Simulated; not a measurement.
**C2H7AlBNO: a spread of methods and bases**

Aim: run C2H7AlBNO under a spread of inputs, and see what each costs and gives.

Computed with an electronic-structure code, Gaussian basis. Level: the settings change from run to run.

**1. The molecule**

The geometry comes from an earlier relaxation with PBE0-D4 in a triple-zeta def2 set; it is a stationary point, not always the lowest conformer.

13 atoms, charge 0, spin multiplicity 1.

Atoms are counted from 1 here; the program's logs count them from 0.

Bond lengths: B1–C2 1.616 Å, B1–C3 1.696 Å, B1–Al6 2.104 Å, B1–H7 1.266 Å, B1–H8 1.194 Å, C2–C3 1.466 Å, C2–H9 1.083 Å, C2–H10 1.084 Å, C3–N4 1.433 Å, C3–O5 1.422 Å, C3–Al6 2.051 Å, N4–H11 1.012 Å, N4–H12 1.015 Å, O5–Al6 1.719 Å, Al6–H7 1.865 Å, Al6–H13 1.564 Å. Angles: C2–B1–C3 52.5°, C2–B1–Al6 107.3°, C2–B1–H7 110.4°, C2–B1–H8 125.2°, C3–B1–Al6 64.3°, C3–B1–H7 110.7°, C3–B1–H8 127.1°, Al6–B1–H7 61.4°, Al6–B1–H8 119.7°, H7–B1–H8 115.8°, B1–C2–C3 66.6°, B1–C2–H9 118.4°, B1–C2–H10 115.2°, C3–C2–H9 116.7°, C3–C2–H10 116.7°, H9–C2–H10 114.9°, B1–C3–C2 61.0°, B1–C3–N4 119.0° and more.

**2. B3LYP/pcseg-2**

Options: a point charge of -1.00 e beside it, D4 dispersion, high accuracy, the search for lower states set to off.

File in.yaml:

```yaml
crystal:
  periodic: [false, false, false]
  atoms:
    - {symbol: B, position_ang: [-1.016000, 0.054852, 0.508921]}
    - {symbol: C, position_ang: [-0.823291, 0.337098, -1.070738]}
    - {symbol: C, position_ang: [0.427003, 0.006693, -0.381150]}
    - {symbol: N, position_ang: [1.119410, -1.240785, -0.516069]}
    - {symbol: O, position_ang: [1.306352, 1.085371, -0.089568]}
    - {symbol: Al, position_ang: [0.686538, 0.807699, 1.489523]}
    - {symbol: H, position_ang: [-1.114525, 1.146041, 1.143039]}
    - {symbol: H, position_ang: [-1.606260, -0.872476, 0.976166]}
    - {symbol: H, position_ang: [-0.926536, 1.354192, -1.429523]}
    - {symbol: H, position_ang: [-1.231825, -0.422439, -1.728011]}
    - {symbol: H, position_ang: [0.479281, -2.018555, -0.422058]}
    - {symbol: H, position_ang: [1.559882, -1.298981, -1.429145]}
    - {symbol: H, position_ang: [1.160370, 1.026488, 2.963611]}
basis:
  gaussian: {orbitals: pcseg-2, point_charges: [{charge: -1.00, position_ang: [5.754, 0.779, 0.860]}]}
hamiltonian: {xc: {name: B3LYP}, dispersion: d4}
accuracy: high
scf: {lower_state_search: off}
output: {forces: true}
```

Started as:

```bash
$ dft run in.yaml --threads 4 --pin off --events-out ev --progress --plain --max-ram 10444MiB
```

Log, cut to the lines that bear on the results:

```text
Functional definition: B3LYP
  name "B3LYP"
  cite "Stephens, Devlin, Chabalowski & Frisch, J. Phys. Chem. 98, 11623 (1994) doi:10.1021/j100096a001"
  cite "Becke, Phys. Rev. A 38, 3098 (1988) doi:10.1103/PhysRevA.38.3098"
  cite "Lee, Yang & Parr, Phys. Rev. B 37, 785 (1988) doi:10.1103/PhysRevB.37.785"
  cite "Vosko, Wilk & Nusair, Can. J. Phys. 58, 1200 (1980) doi:10.1139/p80-159"
[...]
5273 factors; integrals over basis functions are off by at most 1.4e-8 eV
[...]
mean field -13001.79472007 eV, -477.8071430298 hartree, gradient 1.8e-8 eV, S^2 0.000000; 0 other end points of the search recorded, 0 dependent functions left out
[...]
reference -13001.79477016 eV, -477.8071448704 hartree; 26, 26 occupied and 256, 256 virtual orbitals, 5273 factors
Total energy: -13002.30211167 eV, -477.8257893269 hartree
Atom 0 at    -1.016000     0.054852     0.508921 Å, force    -0.225570     0.041251     0.185591 eV/Å
Atom 1 at    -0.823291     0.337098    -1.070738 Å, force    -0.212771     0.001492    -0.222443 eV/Å
Atom 2 at     0.427003     0.006693    -0.381150 Å, force     0.040699     0.106756    -0.025143 eV/Å
Atom 3 at     1.119410    -1.240785    -0.516069 Å, force    -0.147135    -0.295892    -0.154628 eV/Å
Atom 4 at     1.306352     1.085371    -0.089568 Å, force    -0.260453     0.083607     0.037461 eV/Å
Atom 5 at     0.686538     0.807699     1.489523 Å, force     0.788853     0.186293     0.200978 eV/Å
Atom 6 at    -1.114525     1.146041     1.143039 Å, force    -0.020547    -0.161571    -0.033055 eV/Å
Atom 7 at    -1.606260    -0.872476     0.976166 Å, force     0.015438     0.065545    -0.040725 eV/Å
Atom 8 at    -0.926536     1.354192    -1.429523 Å, force     0.009203    -0.069595    -0.007942 eV/Å
Atom 9 at    -1.231825    -0.422439    -1.728011 Å, force     0.026746     0.056091    -0.002346 eV/Å
Atom 10 at     0.479281    -2.018555    -0.422058 Å, force     0.031880    -0.007326    -0.013133 eV/Å
Atom 11 at     1.559882    -1.298981    -1.429145 Å, force     0.144836     0.021948     0.100032 eV/Å
Atom 12 at     1.160370     1.026488     2.963611 Å, force    -0.195202    -0.026765    -0.084991 eV/Å
Dipole moment:     0.208729    -0.088912     0.165722 e Å
Checks for a lower state left out: stability, starts, cluster_reference, orbital_swaps, neighbouring_geometries, increment
```

It took 17 s on 4 threads of Intel Xeon 6975P-C, shared host; peak memory 2.6 GiB.

Largest force 0.835 eV/Å, dipole 1.35 D.

**3. BHLYP/cc-pVTZ**

Set apart from the defaults: charge -1, multiplicity 2, restricted open-shell orbitals, atoms shaken by 0.15 Å, D3(BJ) with three-body dispersion.

File in.yaml:

```yaml
crystal:
  periodic: [false, false, false]
  atoms:
    - {symbol: B, position_ang: [-0.969411, -0.017171, 0.359732]}
    - {symbol: C, position_ang: [-0.898783, 0.243500, -1.386832]}
    - {symbol: C, position_ang: [0.441472, 0.063151, -0.310054]}
    - {symbol: N, position_ang: [0.947561, -0.978310, -0.626608]}
    - {symbol: O, position_ang: [1.111916, 1.085663, -0.030164]}
    - {symbol: Al, position_ang: [0.538616, 1.000035, 1.498957]}
    - {symbol: H, position_ang: [-1.140956, 1.113466, 1.358529]}
    - {symbol: H, position_ang: [-1.494314, -1.237416, 0.974711]}
    - {symbol: H, position_ang: [-1.268255, 1.418430, -1.112364]}
    - {symbol: H, position_ang: [-1.113799, -0.354021, -2.062860]}
    - {symbol: H, position_ang: [0.509056, -2.020613, -0.626378]}
    - {symbol: H, position_ang: [1.689873, -1.360605, -1.492051]}
    - {symbol: H, position_ang: [1.220250, 0.991939, 3.090745]}
basis:
  gaussian: {orbitals: cc-pVTZ}
total_charge: -1
magnetization: {spin_polarized: false, initial_magnetization: 1}
hamiltonian: {xc: {name: BHLYP}, dispersion: d3bjatm}
output: {forces: true}
```

Same command.

Log, cut to the lines that bear on the results:

```text
Functional definition: BHLYP
  name "BHLYP"
  cite "Becke, J. Chem. Phys. 98, 1372 (1993) doi:10.1063/1.464304"
  cite "Becke, Phys. Rev. A 38, 3098 (1988) doi:10.1103/PhysRevA.38.3098"
  cite "Lee, Yang & Parr, Phys. Rev. B 37, 785 (1988) doi:10.1103/PhysRevB.37.785"
[...]
1752 factors; their error is unknown
[...]
mean field -12989.27515273 eV, -477.3470574158 hartree, gradient 5.8e-5 eV, S^2 0.750000; 4 other end points of the search recorded, 0 dependent functions left out
[...]
reference -12989.27535771 eV, -477.3470649486 hartree; 27, 26 occupied and 255, 256 virtual orbitals, 1752 factors
Total energy: -12989.71509606 eV, -477.3632250350 hartree
Atom 0 at    -0.969411    -0.017171     0.359732 Å, force    -2.640128    -3.277620     0.656661 eV/Å
Atom 1 at    -0.898783     0.243500    -1.386832 Å, force     1.719936    11.167033    12.364898 eV/Å
[...]
Atom 3 at     0.947561    -0.978310    -0.626608 Å, force     9.650335   -20.180539    -5.375288 eV/Å
Atom 4 at     1.111916     1.085663    -0.030164 Å, force     5.377134     4.764892    -1.653460 eV/Å
Atom 5 at     0.538616     1.000035     1.498957 Å, force    -0.472479     2.903741     5.617006 eV/Å
Atom 6 at    -1.140956     1.113466     1.358529 Å, force    -0.357618    -1.234307    -1.680895 eV/Å
Atom 7 at    -1.494314    -1.237416     0.974711 Å, force     1.094455     2.283644    -1.197364 eV/Å
Atom 8 at    -1.268255     1.418430    -1.112364 Å, force     0.577167    -3.173395    -2.583312 eV/Å
Atom 9 at    -1.113799    -0.354021    -2.062860 Å, force    -2.178606    -5.226837    -5.829943 eV/Å
Atom 10 at     0.509056    -2.020613    -0.626378 Å, force     0.374152     4.536812     1.225195 eV/Å
Atom 11 at     1.689873    -1.360605    -1.492051 Å, force    -2.437656     3.415315     2.555424 eV/Å
Atom 12 at     1.220250     0.991939     3.090745 Å, force    -0.297534    -0.956395    -1.363089 eV/Å
Dipole moment:     0.352489    -0.916370    -0.752029 e Å
```

It took 8.5 s on 4 threads of Intel Xeon 6975P-C, shared host; peak memory 1.3 GiB.

Largest force 23.006 eV/Å.

**4. SPW92/aug-cc-pVTZ**

Set apart from the defaults: charge +1, multiplicity 2, restricted open-shell orbitals, high accuracy.

File in.yaml:

```yaml
crystal:
  periodic: [false, false, false]
  atoms:
    - {symbol: B, position_ang: [-1.016000, 0.054852, 0.508921]}
    - {symbol: C, position_ang: [-0.823291, 0.337098, -1.070738]}
    - {symbol: C, position_ang: [0.427003, 0.006693, -0.381150]}
    - {symbol: N, position_ang: [1.119410, -1.240785, -0.516069]}
    - {symbol: O, position_ang: [1.306352, 1.085371, -0.089568]}
    - {symbol: Al, position_ang: [0.686538, 0.807699, 1.489523]}
    - {symbol: H, position_ang: [-1.114525, 1.146041, 1.143039]}
    - {symbol: H, position_ang: [-1.606260, -0.872476, 0.976166]}
    - {symbol: H, position_ang: [-0.926536, 1.354192, -1.429523]}
    - {symbol: H, position_ang: [-1.231825, -0.422439, -1.728011]}
    - {symbol: H, position_ang: [0.479281, -2.018555, -0.422058]}
    - {symbol: H, position_ang: [1.559882, -1.298981, -1.429145]}
    - {symbol: H, position_ang: [1.160370, 1.026488, 2.963611]}
basis:
  gaussian: {orbitals: aug-cc-pVTZ}
total_charge: 1
magnetization: {spin_polarized: false, initial_magnetization: 1}
hamiltonian: {xc: {name: SPW92}}
accuracy: high
```

Launched as before.

Log, cut to the lines that bear on the results:

```text
Functional definition: SPW92
  name "SPW92"
  cite "Dirac, Proc. Camb. Phil. Soc. 26, 376 (1930) doi:10.1017/S0305004100016108"
  cite "Slater, Phys. Rev. 81, 385 (1951) doi:10.1103/PhysRev.81.385"
  cite "Perdew & Wang, Phys. Rev. B 45, 13244 (1992) doi:10.1103/PhysRevB.45.13244"
[...]
6542 factors; integrals over basis functions are off by at most 3.5e-9 eV
[...]
mean field -12909.33350213 eV, -474.4092559429 hartree, gradient 6.7e-8 eV, S^2 0.750000; 8 other end points of the search recorded, 0 dependent functions left out
reference -12909.33350974 eV, -474.4092562226 hartree; 26, 25 occupied and 415, 416 virtual orbitals, 6542 factors
Total energy: -12909.33350974 eV, -474.4092562226 hartree
```

It took 65 s on 4 threads of Intel Xeon 6975P-C, shared host; peak memory 8 GiB.

**5. revPBE0/def2-TZVP**

Set apart from the defaults: atoms shaken by 0.15 Å, D3(BJ) dispersion.

File in.yaml:

```yaml
crystal:
  periodic: [false, false, false]
  atoms:
    - {symbol: B, position_ang: [-1.210684, 0.139749, 0.538173]}
    - {symbol: C, position_ang: [-0.763292, 0.477695, -1.069344]}
    - {symbol: C, position_ang: [0.388658, 0.083848, -0.321299]}
    - {symbol: N, position_ang: [1.072020, -1.020122, -0.438014]}
    - {symbol: O, position_ang: [1.105534, 0.967792, 0.077627]}
    - {symbol: Al, position_ang: [0.643946, 0.926595, 1.516514]}
    - {symbol: H, position_ang: [-1.061897, 1.171118, 0.857374]}
    - {symbol: H, position_ang: [-1.521634, -0.751643, 0.800803]}
    - {symbol: H, position_ang: [-1.121615, 1.193041, -1.518300]}
    - {symbol: H, position_ang: [-0.948946, -0.530583, -1.676520]}
    - {symbol: H, position_ang: [0.497808, -2.014980, -0.243629]}
    - {symbol: H, position_ang: [1.280521, -1.275906, -1.342400]}
    - {symbol: H, position_ang: [1.260492, 1.067499, 2.862240]}
basis:
  gaussian: {orbitals: def2-TZVP}
hamiltonian: {xc: {name: revPBE0}, dispersion: d3bj}
```

The command is unchanged.

Log, cut to the lines that bear on the results:

```text
Functional definition: revPBE0
  name "revPBE0"
  cite "Zhang & Yang, Phys. Rev. Lett. 80, 890 (1998) doi:10.1103/PhysRevLett.80.890"
  cite "Adamo & Barone, J. Chem. Phys. 110, 6158 (1999) doi:10.1063/1.478522"
  cite "Perdew, Burke & Ernzerhof, Phys. Rev. Lett. 77, 3865 (1996) doi:10.1103/PhysRevLett.77.3865"
[...]
1422 factors; their error is unknown
[...]
mean field -12990.43941682 eV, -477.3898433322 hartree, gradient 5.2e-5 eV, S^2 0.000000; 0 other end points of the search recorded, 0 dependent functions left out
reference -12990.43946243 eV, -477.3898450082 hartree; 26, 26 occupied and 208, 208 virtual orbitals, 1422 factors
Total energy: -12991.13636083 eV, -477.4154555521 hartree
```

Run time: 1.7 s. Hardware: 4 threads of Intel Xeon 6975P-C, shared host; peak memory 0.53 GiB.

(Part 1 of 2 ends here.)
